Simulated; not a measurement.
# H5HfNO3: a spread of methods and bases, part 2 of 2

Gaussian basis; the settings change from run to run. The steps go on from the part before.

## (6) B3LYP/def2-TZVPP

This run has D4 dispersion, relativity set to none.

Input file in.yaml:

```yaml
crystal:
  periodic: [false, false, false]
  atoms:
    - {symbol: N, position_ang: [-1.399103, 0.255370, -1.063692]}
    - {symbol: Hf, position_ang: [0.174257, -0.077865, 0.193794]}
    - {symbol: O, position_ang: [0.598080, -1.963297, 0.075819]}
    - {symbol: O, position_ang: [-0.370216, 0.530667, 1.949403]}
    - {symbol: O, position_ang: [1.736716, 0.941492, -0.355270]}
    - {symbol: H, position_ang: [-1.629703, -0.299495, -1.875154]}
    - {symbol: H, position_ang: [-2.116031, 0.954450, -0.934105]}
    - {symbol: H, position_ang: [1.144146, -2.737881, 0.155995]}
    - {symbol: H, position_ang: [-0.240083, 0.841762, 2.838720]}
    - {symbol: H, position_ang: [2.101947, 1.554785, -0.985511]}
basis:
  gaussian: {orbitals: def2-TZVPP}
hamiltonian: {xc: {name: B3LYP}, dispersion: d4, pseudopotentials: {relativity: none}}
output: {forces: true}
```

Command:

```console
> dft run in.yaml --threads 4 --pin off --events-out ev --progress --plain --max-ram 10444MiB
```

Output, cut to the lines that bear on the results:

```text
Functional definition: B3LYP
  name "B3LYP"
  cite "Stephens, Devlin, Chabalowski & Frisch, J. Phys. Chem. 98, 11623 (1994) doi:10.1021/j100096a001"
  cite "Becke, Phys. Rev. A 38, 3098 (1988) doi:10.1103/PhysRevA.38.3098"
  cite "Lee, Yang & Parr, Phys. Rev. B 37, 785 (1988) doi:10.1103/PhysRevB.37.785"
  cite "Vosko, Wilk & Nusair, Can. J. Phys. 58, 1200 (1980) doi:10.1139/p80-159"
[...]
1276 factors; their error is unknown
[...]
mean field -9030.35921523 eV, -331.8595801622 hartree, gradient 6.6e-5 eV, S^2 0.000000; 0 other end points of the search recorded, 0 dependent functions left out
[...]
reference -9030.35949361 eV, -331.8595903927 hartree; 24, 24 occupied and 226, 226 virtual orbitals, 1276 factors
Total energy: -9030.62843720 eV, -331.8694738874 hartree
Atom 0 at    -1.399103     0.255370    -1.063692 Å, force    -0.122446     0.015071    -0.083630 eV/Å
Atom 1 at     0.174257    -0.077865     0.193794 Å, force    -0.008441     0.002537    -0.008528 eV/Å
Atom 2 at     0.598080    -1.963297     0.075819 Å, force     0.026359    -0.198703    -0.017656 eV/Å
Atom 3 at    -0.370216     0.530667     1.949403 Å, force    -0.074234     0.059889     0.175532 eV/Å
Atom 4 at     1.736716     0.941492    -0.355270 Å, force     0.163780     0.100320    -0.048792 eV/Å
Atom 5 at    -1.629703    -0.299495    -1.875154 Å, force    -0.026127     0.008387    -0.023147 eV/Å
Atom 6 at    -2.116031     0.954450    -0.934105 Å, force    -0.026379     0.007642    -0.024304 eV/Å
Atom 7 at     1.144146    -2.737881     0.155995 Å, force     0.028260    -0.051112     0.003569 eV/Å
Atom 8 at    -0.240083     0.841762     2.838720 Å, force     0.001332     0.018847     0.056766 eV/Å
Atom 9 at     2.101947     1.554785    -0.985511 Å, force     0.037896     0.037122    -0.029811 eV/Å
Dipole moment:     0.092210     0.054534    -0.025018 e Å
```

Run time: 3.5 s. Hardware: 4 threads of Arm Neoverse V2, shared host; peak memory 0.65 GiB.

Largest force 0.201 eV/Å, dipole 0.53 D.

## (7) MP2/def2-TZVPP

Set apart from the defaults: finite nuclei.

in.yaml: that of step 6 with these lines changed.

```diff
@@ -14,4 +14,5 @@
 basis:
-  gaussian: {orbitals: def2-TZVPP}
-hamiltonian: {xc: {name: B3LYP}, dispersion: d4, pseudopotentials: {relativity: none}}
+  gaussian: {orbitals: def2-TZVPP, nuclear_model: gaussian}
+hamiltonian: {xc: {name: HF}}
+correlation: {method: mp2}
 output: {forces: true}
```

Same command.

Output, cut to the lines that bear on the results:

```text
Functional definition: HF
  name "HF"
  cite "Fock, Z. Phys. 61, 126 (1930) doi:10.1007/BF01340294"
  parent pbe
[...]
1554 factors; integrals over basis functions are off by at most 9.4e-4 eV
[...]
mean field -8974.74819723 eV, -329.8159129453 hartree, gradient 1.6e-6 eV, S^2 0.000000; 0 other end points of the search recorded, 0 dependent functions left out
4 core orbitals not correlated: weight in the atoms' cores, before any rotation towards them, 1.000 or more for the frozen orbitals, at most 0.000 for the correlated occupied ones
reference -8974.74819723 eV, -329.8159129453 hartree; 20, 20 occupied and 226, 226 virtual orbitals, 1554 factors
second order -34.56012649 eV of doubles, -0.00000000 eV of singles
[...]
Total energy: -9009.30832372 eV, -331.0859741681 hartree
Atom 0 at    -1.399103     0.255370    -1.063692 Å, force    -0.035111    -0.024754     0.014537 eV/Å
Atom 1 at     0.174257    -0.077865     0.193794 Å, force     0.047586     0.013025     0.005954 eV/Å
Atom 2 at     0.598080    -1.963297     0.075819 Å, force    -0.043631     0.033770    -0.010574 eV/Å
Atom 3 at    -0.370216     0.530667     1.949403 Å, force    -0.024469    -0.016696    -0.049096 eV/Å
Atom 4 at     1.736716     0.941492    -0.355270 Å, force    -0.002459    -0.029860     0.038693 eV/Å
Atom 5 at    -1.629703    -0.299495    -1.875154 Å, force    -0.028408     0.024884    -0.012674 eV/Å
Atom 6 at    -2.116031     0.954450    -0.934105 Å, force    -0.017217    -0.005281    -0.035942 eV/Å
Atom 7 at     1.144146    -2.737881     0.155995 Å, force     0.049120    -0.086892     0.005059 eV/Å
Atom 8 at    -0.240083     0.841762     2.838720 Å, force     0.002968     0.033115     0.095569 eV/Å
Atom 9 at     2.101947     1.554785    -0.985511 Å, force     0.051622     0.058689    -0.051525 eV/Å
Dipole moment:     0.097889     0.051724    -0.018371 e Å
```

Run time: 8 s. Hardware: 4 threads of Arm Neoverse V2, shared host; peak memory 0.74 GiB.

Largest force 0.101 eV/Å, dipole 0.54 D.

## (8) PBE/def2-TZVPP

This run has multiplicity 3, D3(BJ) dispersion.

in.yaml: that of step 7 with these lines changed.

```diff
@@ -14,5 +14,5 @@
 basis:
-  gaussian: {orbitals: def2-TZVPP, nuclear_model: gaussian}
-hamiltonian: {xc: {name: HF}}
-correlation: {method: mp2}
+  gaussian: {orbitals: def2-TZVPP}
+magnetization: {spin_polarized: true, initial_magnetization: 2}
+hamiltonian: {xc: {name: PBE}, dispersion: d3bj}
 output: {forces: true}
```

Same command.

Output, cut to the lines that bear on the results:

```text
Functional definition: PBE
  name "PBE"
  cite "Perdew, Burke & Ernzerhof, Phys. Rev. Lett. 77, 3865 (1996) doi:10.1103/PhysRevLett.77.3865"
  parent pbe
[...]
1261 factors; their error is unknown
[...]
mean field -9016.59038098 eV, -331.3535848367 hartree, gradient 4.1e-6 eV, S^2 2.003289; 10 other end points of the search recorded, 0 dependent functions left out
[...]
reference -9016.59045657 eV, -331.3535876145 hartree; 25, 23 occupied and 225, 227 virtual orbitals, 1261 factors
Total energy: -9016.74830066 eV, -331.3593882777 hartree
Atom 0 at    -1.399103     0.255370    -1.063692 Å, force    -1.037348     0.043454    -0.592355 eV/Å
Atom 1 at     0.174257    -0.077865     0.193794 Å, force     2.673548    -0.265184     1.747258 eV/Å
Atom 2 at     0.598080    -1.963297     0.075819 Å, force    -0.651691     0.662840    -0.077461 eV/Å
Atom 3 at    -0.370216     0.530667     1.949403 Å, force    -0.263044    -0.346303    -0.829213 eV/Å
Atom 4 at     1.736716     0.941492    -0.355270 Å, force    -0.531137    -0.489210     0.381648 eV/Å
Atom 5 at    -1.629703    -0.299495    -1.875154 Å, force    -0.205344    -0.895494    -1.314432 eV/Å
Atom 6 at    -2.116031     0.954450    -0.934105 Å, force    -1.016183     1.204185     0.263743 eV/Å
Atom 7 at     1.144146    -2.737881     0.155995 Å, force     0.498709    -0.702888     0.059512 eV/Å
Atom 8 at    -0.240083     0.841762     2.838720 Å, force     0.117068     0.296895     0.804963 eV/Å
Atom 9 at     2.101947     1.554785    -0.985511 Å, force     0.415421     0.491705    -0.443663 eV/Å
Dipole moment:    -0.062664     0.038797    -0.085271 e Å
```

Wall time 16 s (4 threads of Arm Neoverse V2, shared host); peak memory 0.55 GiB.

Largest force 3.205 eV/Å, dipole 0.54 D, ⟨S²⟩ 2.003.

## (9) r2SCANh/def2-mTZVPP

This run has atoms shaken by 0.15 Å, D3(BJ) with three-body dispersion.

Input file in.yaml:

```yaml
crystal:
  periodic: [false, false, false]
  atoms:
    - {symbol: N, position_ang: [-1.424880, 0.511540, -0.885541]}
    - {symbol: Hf, position_ang: [0.043411, 0.089255, 0.027661]}
    - {symbol: O, position_ang: [0.421862, -2.019495, 0.219516]}
    - {symbol: O, position_ang: [-0.526636, 0.531731, 1.959216]}
    - {symbol: O, position_ang: [1.715223, 0.880513, -0.358456]}
    - {symbol: H, position_ang: [-1.717193, -0.429770, -1.778423]}
    - {symbol: H, position_ang: [-2.282678, 0.821667, -0.884383]}
    - {symbol: H, position_ang: [1.126198, -2.747728, 0.229199]}
    - {symbol: H, position_ang: [-0.551449, 0.771708, 2.855226]}
    - {symbol: H, position_ang: [2.062056, 1.299336, -0.867065]}
basis:
  gaussian: {orbitals: def2-mTZVPP}
hamiltonian: {xc: {name: r2SCANh}, dispersion: d3bjatm}
output: {forces: true}
```

Same command.

Output, cut to the lines that bear on the results:

```text
Functional definition: r2SCANh
  name "r2SCANh"
  cite "Bursch, Neugebauer, Ehlert & Grimme, J. Chem. Phys. 156, 134105 (2022) doi:10.1063/5.0086040"
  cite "Furness, Kaplan, Ning, Perdew & Sun, J. Phys. Chem. Lett. 11, 8208 (2020) doi:10.1021/acs.jpclett.0c02405"
  cite "Furness, Kaplan, Ning, Perdew & Sun, J. Phys. Chem. Lett. 11, 9248 (2020) doi:10.1021/acs.jpclett.0c03077"
  parent r2scan
[...]
1225 factors; their error is unknown
[...]
mean field -9018.84311361 eV, -331.4363712338 hartree, gradient 2.6e-5 eV, S^2 0.000000; 0 other end points of the search recorded, 0 dependent functions left out
[...]
reference -9018.84312403 eV, -331.4363716166 hartree; 24, 24 occupied and 133, 133 virtual orbitals, 1225 factors
Total energy: -9018.89420167 eV, -331.4382486852 hartree
Atom 0 at    -1.424880     0.511540    -0.885541 Å, force    -3.489508    -3.873099    -8.928898 eV/Å
Atom 1 at     0.043411     0.089255     0.027661 Å, force     6.137383    -6.160720     9.498979 eV/Å
Atom 2 at     0.421862    -2.019495     0.219516 Å, force     0.833497     0.397306    -0.591045 eV/Å
Atom 3 at    -0.526636     0.531731     1.959216 Å, force     0.414749    -0.555020    -3.621256 eV/Å
Atom 4 at     1.715223     0.880513    -0.358456 Å, force   -10.396358   -12.963500    16.037640 eV/Å
Atom 5 at    -1.717193    -0.429770    -1.778423 Å, force     1.641882     3.361728     3.266987 eV/Å
Atom 6 at    -2.282678     0.821667    -0.884383 Å, force    -5.692608     2.774983     0.358719 eV/Å
Atom 7 at     1.126198    -2.747728     0.229199 Å, force    -1.713270     2.228107    -0.144793 eV/Å
Atom 8 at    -0.551449     0.771708     2.855226 Å, force     0.150722     0.401747     1.277976 eV/Å
Atom 9 at     2.062056     1.299336    -0.867065 Å, force    12.113512    14.388467   -17.154310 eV/Å
Dipole moment:    -0.220297     0.280384    -0.568248 e Å
```

It took 3.6 s on 4 threads of Arm Neoverse V2, shared host; peak memory 0.51 GiB.

Largest force 25.457 eV/Å, dipole 3.22 D.

## (10) The runs in one table

```
              level  charge  multiplicity               geometry  functions  energy (eV)     time
 r2SCANh/def2-TZVPD       0             1                relaxed        245    -9025.377      7 s
 wB97M-V/def2-TZVPD       0             1                 scaled        245    -9024.273  2.8 min
     wB97/def2-TZVP       0             1                 shaken        194    -9017.725    4.1 s
   SPW92/def2-TZVPP       0             1  relaxed, point charge        250    -8970.637    1.1 s
   B3LYP/def2-TZVPP       0             1                relaxed        250    -9030.628    3.5 s
     MP2/def2-TZVPP       0             1                relaxed        250    -9009.308      8 s
     PBE/def2-TZVPP       0             3                relaxed        250    -9016.748     16 s
r2SCANh/def2-mTZVPP       0             1                 shaken        157    -9018.894    3.6 s
```

## (11) Outcome

What follows sums up all 2 parts.

```
                                         quantity                        value
                                             runs                            8
                                         quickest      SPW92/def2-TZVPP, 1.1 s
                                          slowest  wB97M-V/def2-TZVPD, 2.8 min
spread of total energies, same state and geometry                      21.3 eV
                  dipole, same state and geometry               0.51 to 0.54 D
```

What this shows: wB97M-V/def2-TZVPD took 147 times as long as SPW92/def2-TZVPP. The jobs differ in tasks and options as well as level. The totals spread over 21 eV; they can't be compared across methods or bases. At the PBE0-D4/def2-TZVP geometry and in the same state, runs without warnings or point charges leave forces up to 0.20 eV/Å (B3LYP/def2-TZVPP), against 25.5 eV/Å where the atoms were moved. At that geometry and state the dipole changes by 5 % between the lowest and highest value.
